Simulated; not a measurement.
# AsH4+ (triplet): trial inputs and their diagnosis

3 inputs are run for AsH4+ (triplet) as typed; the log has to tell whether the result can be used and what must change.

The runs use an electronic-structure code, Gaussian basis; the settings change from run to run.

7 further runs of the same task are left out: 3 that didn't finish, 4 set aside as unsound or not needed.

**1. The geometry**

The geometry is a PBE0/def2-TZVP stationary point (not a proven minimum) of the parent state, kept for this charge and spin. No spin-orbit coupling is included. 

5 atoms, charge 1, spin multiplicity 3.

Atoms are counted from 1 here; the program's logs count them from 0.

Bond lengths: As1–H2 1.490 Å, As1–H3 1.490 Å, As1–H4 1.490 Å, As1–H5 1.490 Å. Angles: H2–As1–H3 109.5°, H2–As1–H4 109.5°, H2–As1–H5 109.5°, H3–As1–H4 109.5°, H3–As1–H5 109.5°, H4–As1–H5 109.5°.

Coordinates:

| atom | x (Å) | y (Å) | z (Å) |
| --- | --- | --- | --- |
| As1 | 0.00000 | 0.00000 | 0.00000 |
| H2 | 0.85908 | 0.86180 | 0.86013 |
| H3 | -0.86259 | -0.85788 | 0.86053 |
| H4 | -0.85808 | 0.85887 | -0.86404 |
| H5 | 0.86159 | -0.86278 | -0.85662 |

**2. Input 1**

in.yaml reads:

```yaml
crystal:
  periodic: [false, false, false]
  atoms:
    - {symbol: As, position_ang: [0.000000, 0.000000, 0.000000]}
    - {symbol: H, position_ang: [0.859076, 0.861798, 0.860132]}
    - {symbol: H, position_ang: [-0.862586, -0.857884, 0.860532]}
    - {symbol: H, position_ang: [-0.858082, 0.858870, -0.864044]}
    - {symbol: H, position_ang: [0.861592, -0.862784, -0.856620]}
basis:
  gaussian: {orbitals: 6-31G}
total_charge: 1
magnetization: {spin_polarized: false, initial_magnetization: 2}
correlation: {method: sc_nevpt2, electrons: outside_noble_gas, active_space: {window: {electrons: 2, orbitals: 3}, states: [{multiplicity: 3, weights: [1, 0.5, 0.5, 1]}]}}
scf: {lower_state_search: light}
```

Run with:

```console
$ dft run in.yaml --threads 1 --pin off --events-out ev --progress --plain --max-ram 2393MiB
```

The program printed:

```text
Functional definition: HF
  name "HF"
  cite "Fock, Z. Phys. 61, 126 (1930) doi:10.1007/BF01340294"
  parent pbe
  exchange = exact_x
  correlation = 0
669 factors; integrals over basis functions are off by at most 3.1e-8 eV
mean field evaluation 1: about -60828.5589 eV, gradient 9.2e0 eV
mean field evaluation 2: about -60828.5691 eV, gradient 9.2e0 eV
mean field evaluation 4: about -60829.9423 eV, gradient 2.9e0 eV
mean field evaluation 8: about -60830.2763 eV, gradient 1.2e-1 eV
mean field evaluation 16: about -60830.2761 eV, gradient 1.3e-4 eV
mean field evaluation 32: about -60829.9811 eV, gradient 2.6e0 eV
mean field evaluation 64: about -60829.1898 eV, gradient 4.9e-2 eV
mean field evaluation 96: about -60830.2703 eV, gradient 1.0e0 eV
mean field evaluation 128: about -60829.0580 eV, gradient 1.6e0 eV
mean field -60831.18941388 eV, -2235.5049780988 hartree, gradient 1.9e-6 eV, S^2 2.000000; 11 other end points of the search recorded, 0 dependent functions left out
reference -60830.27609657 eV, -2235.4714143069 hartree; 19, 17 occupied and 18, 20 virtual orbitals, 669 factors
Error: 4 states are sought, and the space of determinants holds 3 states of this symmetry and spin
```

It took 1.5 s on 1 thread of Arm Neoverse V2, shared host.

Diagnosis: The run stopped with an error. It says: «4 states are sought, and the space of determinants holds 3 states of this symmetry and spin». Cure: ask for fewer states or enlarge the space.

**3. Input 2**

in.yaml reads:

```yaml
crystal:
  periodic: [false, false, false]
  atoms:
    - {symbol: As, position_ang: [0.000000, 0.000000, 0.000000]}
    - {symbol: H, position_ang: [0.859076, 0.861798, 0.860132]}
    - {symbol: H, position_ang: [-0.862586, -0.857884, 0.860532]}
    - {symbol: H, position_ang: [-0.858082, 0.858870, -0.864044]}
    - {symbol: H, position_ang: [0.861592, -0.862784, -0.856620]}
basis:
  gaussian: {orbitals: 6-31G}
total_charge: 1
magnetization: {spin_polarized: false, initial_magnetization: 2}
correlation: {method: ccsd_t, frozen_orbitals: {As: 0}}
```

Same command.

The program printed:

```text
Functional definition: HF
  name "HF"
  cite "Fock, Z. Phys. 61, 126 (1930) doi:10.1007/BF01340294"
  parent pbe
  exchange = exact_x
  correlation = 0
Error: "frozen_orbitals" has no count for H
```

It took 0.03 s on 1 thread of Arm Neoverse V2, shared host.

Diagnosis: The run was refused. Fix: leave frozen_orbitals out, or give each element a count that its core has.

**4. Input 3**

in.yaml reads:

```yaml
crystal:
  periodic: [false, false, false]
  atoms:
    - {symbol: As, position_ang: [0.000000, 0.000000, 0.000000]}
    - {symbol: H, position_ang: [0.859076, 0.861798, 0.860132]}
    - {symbol: H, position_ang: [-0.862586, -0.857884, 0.860532]}
    - {symbol: H, position_ang: [-0.858082, 0.858870, -0.864044]}
    - {symbol: H, position_ang: [0.861592, -0.862784, -0.856620]}
basis:
  gaussian: {orbitals: STO-3G}
total_charge: 1
magnetization: {spin_polarized: false, initial_magnetization: 2}
hamiltonian: {xc: pbe}
correlation: {method: sc_nevpt2, electrons: all, active_space: {window: {electrons: 4, orbitals: 4}}}
accuracy: high
```

The command is unchanged.

The program printed:

```text
Error: invalid value for `correlation.active_space`: it starts from restricted Hartree–Fock orbitals; set hamiltonian.xc: hf without magnetization.spin_polarized
```

Wall time 0.03 s (1 thread of Arm Neoverse V2, shared host).

What is wrong: The run was refused. An active space is asked on a functional's orbitals. Cure: start from Hartree-Fock.

**5. How the runs ended**

| input | level | ended | cause | time |
| --- | --- | --- | --- | --- |
| 1 | NEVPT2(2,3)/6-31G | stopped by an error | 4 states are sought, and the space of determinants holds 3 states of this symmetry and spin | 1.5 s |
| 2 | CCSD(T) on ROHF/6-31G | refused | the frozen-orbital counts are incomplete or too large | 0.03 s |
| 3 | NEVPT2(4,4)/STO-3G | refused | an active space is asked on a functional's orbitals | 0.03 s |

1 stopped by an error, 2 refused.
